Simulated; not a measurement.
# CH7BOSi: Born-Oppenheimer dynamics

Aim: follow CH7BOSi for 30 steps with a Langevin thermostat (1000 K) and see how far bonds stretch and how energy moves between motion and potential.

Computed with an electronic-structure code, Gaussian basis. Level: revPBE/def2-SVP with D4 dispersion.

## (1) Structure used throughout

An earlier PBE0-D4 in a triple-zeta def2 set relaxation fixed the geometry.

SMILES `BC(O)[SiH3]`, 11 atoms, charge 0, spin multiplicity 1.

Atoms are counted from 1 here; the program's logs count them from 0.

Bond lengths: B1–C2 1.515 Å, B1–H5 1.199 Å, B1–H6 1.194 Å, C2–O3 1.408 Å, C2–Si4 1.953 Å, C2–H7 1.099 Å, O3–H8 0.961 Å, Si4–H9 1.488 Å, Si4–H10 1.486 Å, Si4–H11 1.483 Å. Angles: C2–B1–H5 117.4°, C2–B1–H6 121.5°, H5–B1–H6 120.7°, B1–C2–O3 117.4°, B1–C2–Si4 93.6°, B1–C2–H7 115.2°, O3–C2–Si4 111.4°, O3–C2–H7 113.7°, Si4–C2–H7 102.4°, C2–O3–H8 109.3°, C2–Si4–H9 104.2°, C2–Si4–H10 113.1°, C2–Si4–H11 111.0°, H9–Si4–H10 108.5°, H9–Si4–H11 110.1°, H10–Si4–H11 109.8°.

## (2) The run

in.yaml

```yaml
crystal:
  periodic: [false, false, false]
  atoms:
    - {symbol: B, position_ang: [-0.656145, 1.294119, 0.395913]}
    - {symbol: C, position_ang: [0.254389, 0.132755, 0.738165]}
    - {symbol: O, position_ang: [-0.229701, -0.824020, 1.650744]}
    - {symbol: Si, position_ang: [0.257199, -0.562474, -1.086628]}
    - {symbol: H, position_ang: [-0.199799, 2.173840, -0.279556]}
    - {symbol: H, position_ang: [-1.816464, 1.281629, 0.676955]}
    - {symbol: H, position_ang: [1.310643, 0.395267, 0.892040]}
    - {symbol: H, position_ang: [0.334928, -1.601076, 1.625523]}
    - {symbol: H, position_ang: [0.569729, -2.008367, -0.926930]}
    - {symbol: H, position_ang: [-1.062083, -0.436947, -1.759751]}
    - {symbol: H, position_ang: [1.302803, 0.098273, -1.905673]}
basis:
  gaussian: {orbitals: def2-SVP}
hamiltonian: {xc: {name: revPBE}, dispersion: d4}
md: {timestep: 0.5 fs, n_steps: 30, ensemble: nvt_langevin, temperature: 1000, initial_velocities: maxwell_boltzmann, friction: 0.01, seed: 403}
```

Launch:

```bash
$ dft run in.yaml --threads 2 --pin off --events-out ev --progress --plain --max-ram 4352MiB
```

The program printed:

```text
Functional definition: revPBE
  name "revPBE"
  cite "Zhang & Yang, Phys. Rev. Lett. 80, 890 (1998) doi:10.1103/PhysRevLett.80.890"
  cite "Perdew, Burke & Ernzerhof, Phys. Rev. Lett. 77, 3865 (1996) doi:10.1103/PhysRevLett.77.3865"
  parameter kappa = 1.245
  parameter beta = 0.06672455060314922
  exchange = pbe_x(kappa = kappa, mu = beta*pi^2/3)
  correlation = pbe_c(beta = beta)
1057 factors; their error is unknown
mean field evaluation 1: about -11736.4670 eV, gradient 5.0e1 eV
mean field evaluation 2: about -11722.3839 eV, gradient 9.4e1 eV
mean field evaluation 4: about -11742.4485 eV, gradient 7.0e0 eV
mean field evaluation 8: about -11742.5592 eV, gradient 1.2e-1 eV
mean field evaluation 16: about -11742.5020 eV, gradient 8.6e-5 eV
mean field -11742.50196870 eV, -431.5289879958 hartree, gradient 8.4e-6 eV, S^2 0.000000; 0 other end points of the search recorded, 0 dependent functions left out
the calculation of the forces begins
reference -11742.50201294 eV, -431.5289896220 hartree; 20, 20 occupied and 75, 75 virtual orbitals, 1057 factors
md step     0: t =     0.00 fs  T =   909.1 K  F+E_penalty+E_count = -11743.15137530 eV  E_kin = 1.292600 eV  (28 SCF iters)
these checks for a lower state are left out or cut short: starts, cluster_reference, orbital_swaps, neighbouring_geometries, increment
1057 factors; their error is unknown
mean field -11742.45899293 eV, -431.5274086656 hartree, gradient 2.5e-5 eV, S^2 0.000000; 0 other end points of the search recorded, 0 dependent functions left out
the calculation of the forces begins
reference -11742.45903717 eV, -431.5274102912 hartree; 20, 20 occupied and 75, 75 virtual orbitals, 1057 factors
md step     1: t =     0.50 fs  T =   803.7 K  F+E_penalty+E_count = -11743.10910193 eV  E_kin = 1.142755 eV  (30 SCF iters, 3 dispersion substeps)
these checks for a lower state are left out or cut short: starts, cluster_reference, orbital_swaps, neighbouring_geometries, increment
1057 factors; their error is unknown
mean field evaluation 32: about -11742.3961 eV, gradient 2.5e-5 eV
mean field -11742.39613486 eV, -431.5250986740 hartree, gradient 2.5e-5 eV, S^2 0.000000; 0 other end points of the search recorded, 0 dependent functions left out
the calculation of the forces begins
reference -11742.39617908 eV, -431.5251002994 hartree; 20, 20 occupied and 75, 75 virtual orbitals, 1057 factors
md step     2: t =     1.00 fs  T =   740.9 K  F+E_penalty+E_count = -11743.04681263 eV  E_kin = 1.053406 eV  (29 SCF iters, 3 dispersion substeps)
[... from here on, the SCF cycles and remarks between the steps are left out ...]
md step     3: t =     1.50 fs  T =   711.8 K  F+E_penalty+E_count = -11742.97601779 eV  E_kin = 1.012024 eV  (30 SCF iters, 3 dispersion substeps)
md step     4: t =     2.00 fs  T =   693.7 K  F+E_penalty+E_count = -11742.90506002 eV  E_kin = 0.986391 eV  (29 SCF iters, 3 dispersion substeps)
md step     5: t =     2.50 fs  T =   679.3 K  F+E_penalty+E_count = -11742.84433779 eV  E_kin = 0.965917 eV  (30 SCF iters, 3 dispersion substeps)
md step     6: t =     3.00 fs  T =   638.8 K  F+E_penalty+E_count = -11742.80375787 eV  E_kin = 0.908249 eV  (30 SCF iters, 3 dispersion substeps)
md step     7: t =     3.50 fs  T =   633.0 K  F+E_penalty+E_count = -11742.78156051 eV  E_kin = 0.900087 eV  (31 SCF iters, 3 dispersion substeps)
md step     8: t =     4.00 fs  T =   679.8 K  F+E_penalty+E_count = -11742.76528674 eV  E_kin = 0.966585 eV  (30 SCF iters, 3 dispersion substeps)
md step     9: t =     4.50 fs  T =   663.5 K  F+E_penalty+E_count = -11742.74588175 eV  E_kin = 0.943354 eV  (30 SCF iters, 3 dispersion substeps)
md step    10: t =     5.00 fs  T =   681.2 K  F+E_penalty+E_count = -11742.72080092 eV  E_kin = 0.968559 eV  (30 SCF iters, 3 dispersion substeps)
md step    11: t =     5.50 fs  T =   649.3 K  F+E_penalty+E_count = -11742.68929495 eV  E_kin = 0.923261 eV  (30 SCF iters, 3 dispersion substeps)
md step    12: t =     6.00 fs  T =   649.5 K  F+E_penalty+E_count = -11742.65191126 eV  E_kin = 0.923487 eV  (30 SCF iters, 3 dispersion substeps)
md step    13: t =     6.50 fs  T =   569.1 K  F+E_penalty+E_count = -11742.60364148 eV  E_kin = 0.809119 eV  (31 SCF iters, 3 dispersion substeps)
md step    14: t =     7.00 fs  T =   512.6 K  F+E_penalty+E_count = -11742.54935568 eV  E_kin = 0.728874 eV  (31 SCF iters, 3 dispersion substeps)
md step    15: t =     7.50 fs  T =   470.0 K  F+E_penalty+E_count = -11742.49510382 eV  E_kin = 0.668263 eV  (31 SCF iters, 3 dispersion substeps)
md step    16: t =     8.00 fs  T =   409.8 K  F+E_penalty+E_count = -11742.44178146 eV  E_kin = 0.582643 eV  (31 SCF iters, 3 dispersion substeps)
md step    17: t =     8.50 fs  T =   394.0 K  F+E_penalty+E_count = -11742.39745202 eV  E_kin = 0.560253 eV  (31 SCF iters, 3 dispersion substeps)
md step    18: t =     9.00 fs  T =   429.4 K  F+E_penalty+E_count = -11742.36868331 eV  E_kin = 0.610510 eV  (29 SCF iters, 3 dispersion substeps)
md step    19: t =     9.50 fs  T =   442.2 K  F+E_penalty+E_count = -11742.35268308 eV  E_kin = 0.628699 eV  (32 SCF iters, 3 dispersion substeps)
md step    20: t =    10.00 fs  T =   449.0 K  F+E_penalty+E_count = -11742.35278492 eV  E_kin = 0.638355 eV  (32 SCF iters, 3 dispersion substeps)
md step    21: t =    10.50 fs  T =   449.8 K  F+E_penalty+E_count = -11742.37058921 eV  E_kin = 0.639552 eV  (32 SCF iters, 3 dispersion substeps)
md step    22: t =    11.00 fs  T =   527.2 K  F+E_penalty+E_count = -11742.39467790 eV  E_kin = 0.749548 eV  (30 SCF iters, 3 dispersion substeps)
md step    23: t =    11.50 fs  T =   551.5 K  F+E_penalty+E_count = -11742.41705132 eV  E_kin = 0.784176 eV  (31 SCF iters, 3 dispersion substeps)
md step    24: t =    12.00 fs  T =   549.5 K  F+E_penalty+E_count = -11742.43475682 eV  E_kin = 0.781298 eV  (30 SCF iters, 3 dispersion substeps)
md step    25: t =    12.50 fs  T =   528.8 K  F+E_penalty+E_count = -11742.44644863 eV  E_kin = 0.751912 eV  (31 SCF iters, 3 dispersion substeps)
md step    26: t =    13.00 fs  T =   559.6 K  F+E_penalty+E_count = -11742.45868448 eV  E_kin = 0.795671 eV  (30 SCF iters, 3 dispersion substeps)
md step    27: t =    13.50 fs  T =   591.9 K  F+E_penalty+E_count = -11742.47623118 eV  E_kin = 0.841613 eV  (31 SCF iters, 3 dispersion substeps)
md step    28: t =    14.00 fs  T =   596.7 K  F+E_penalty+E_count = -11742.49965323 eV  E_kin = 0.848369 eV  (31 SCF iters, 3 dispersion substeps)
md step    29: t =    14.50 fs  T =   639.3 K  F+E_penalty+E_count = -11742.52522336 eV  E_kin = 0.908976 eV  (31 SCF iters, 3 dispersion substeps)
these checks for a lower state are left out or cut short: starts, cluster_reference, orbital_swaps, neighbouring_geometries, increment
1057 factors; their error is unknown
mean field -11741.90750282 eV, -431.5071417778 hartree, gradient 6.0e-6 eV, S^2 0.000000; 0 other end points of the search recorded, 0 dependent functions left out
the calculation of the forces begins
reference -11741.90754727 eV, -431.5071434114 hartree; 20, 20 occupied and 75, 75 virtual orbitals, 1057 factors
1057 factors; their error is unknown
mean field evaluation 256: about -11741.9634 eV, gradient 1.1e0 eV
mean field -11741.90750282 eV, -431.5071417778 hartree, gradient 6.8e-6 eV, S^2 0.000000; 1 other end points of the search recorded, 0 dependent functions left out
the calculation of the forces begins
reference -11741.90754727 eV, -431.5071434114 hartree; 20, 20 occupied and 75, 75 virtual orbitals, 1057 factors
md step    30: t =    15.00 fs  T =   641.7 K  F+E_penalty+E_count = -11742.55019666 eV  E_kin = 0.912395 eV  (28 SCF iters, 3 dispersion substeps)
Total energy: -11742.55024112 eV, -431.5307619746 hartree
Atom 0 at    -0.545275     1.468846     0.346405 Å, force     0.703706    -1.339767     0.580012 eV/Å
Atom 1 at     0.155913     0.055608     0.676859 Å, force    -1.652532     1.302561     2.023777 eV/Å
Atom 2 at    -0.356897    -0.966401     1.591855 Å, force    -0.585141     1.189902    -0.490182 eV/Å
Atom 3 at     0.255694    -0.559481    -1.011847 Å, force    -1.017065    -1.429160    -2.673433 eV/Å
Atom 4 at     0.112618     2.291719    -0.334311 Å, force    -0.423556    -0.583614     0.381352 eV/Å
Atom 5 at    -1.679632     1.630372     0.713680 Å, force    -0.289981     0.272553    -0.133574 eV/Å
Atom 6 at     1.166152     0.247611     0.897142 Å, force     2.325471     0.602777     0.527040 eV/Å
Atom 7 at     0.400587    -1.539344     1.794993 Å, force     0.095156    -0.111333    -0.110310 eV/Å
Atom 8 at     0.327660    -2.038173    -0.885259 Å, force     0.085125    -0.427334    -0.009389 eV/Å
Atom 9 at    -1.052023    -0.316976    -1.780351 Å, force     0.408233     0.074090     0.088325 eV/Å
Atom 10 at     1.422459    -0.170320    -1.829228 Å, force     0.350583     0.449325    -0.183620 eV/Å
Dipole moment:     0.424338    -0.050218     0.066700 e Å
```

It took 49 s on 2 threads of Arm Neoverse V1, shared host.

## (3) The trajectory

Every 2 steps, with energies from the start:

```csv
time (fs),T (K),potential (meV),Si4–H11 (Å)
0.0,909,0.0,1.483
1.0,741,104.6,1.438
2.0,694,246.3,1.404
3.0,639,347.6,1.393
4.0,680,386.1,1.407
5.0,681,430.6,1.436
6.0,649,499.5,1.477
7.0,513,602.0,1.518
8.0,410,709.6,1.551
9.0,429,782.7,1.575
10.0,449,798.6,1.588
11.0,527,756.7,1.587
12.0,549,716.6,1.574
13.0,560,692.7,1.551
14.0,597,651.7,1.516
15.0,642,601.2,1.477
```

Positions (Å) and forces (eV/Å) at 15.0 fs:

```xyz
11

B    -0.545    1.469    0.346    0.704   -1.340    0.580
C     0.156    0.056    0.677   -1.653    1.303    2.024
O    -0.357   -0.966    1.592   -0.585    1.190   -0.490
Si    0.256   -0.559   -1.012   -1.017   -1.429   -2.673
H     0.113    2.292   -0.334   -0.424   -0.584    0.381
H    -1.680    1.630    0.714   -0.290    0.273   -0.134
H     1.166    0.248    0.897    2.325    0.603    0.527
H     0.401   -1.539    1.795    0.095   -0.111   -0.110
H     0.328   -2.038   -0.885    0.085   -0.427   -0.009
H    -1.052   -0.317   -1.780    0.408    0.074    0.088
H     1.422   -0.170   -1.829    0.351    0.449   -0.184
```

## (4) Results

| quantity | value |
| --- | --- |
| length | 30 steps of 0.5 fs |
| temperature, first and last frame | 909, 642 K |
| temperature, second half | mean 514 K, from 394 to 642 K |
| swing of the potential | 799 meV |
| range of Si4–H11 | 1.393 to 1.589 Å |

What this shows: The temperature starts at 909 K and ranges from 394 to 909 K; in so small a system it swings widely. Si4–H11 swings most, by 0.20 Å; no bond breaks. A run of 15 fs gives no averages.
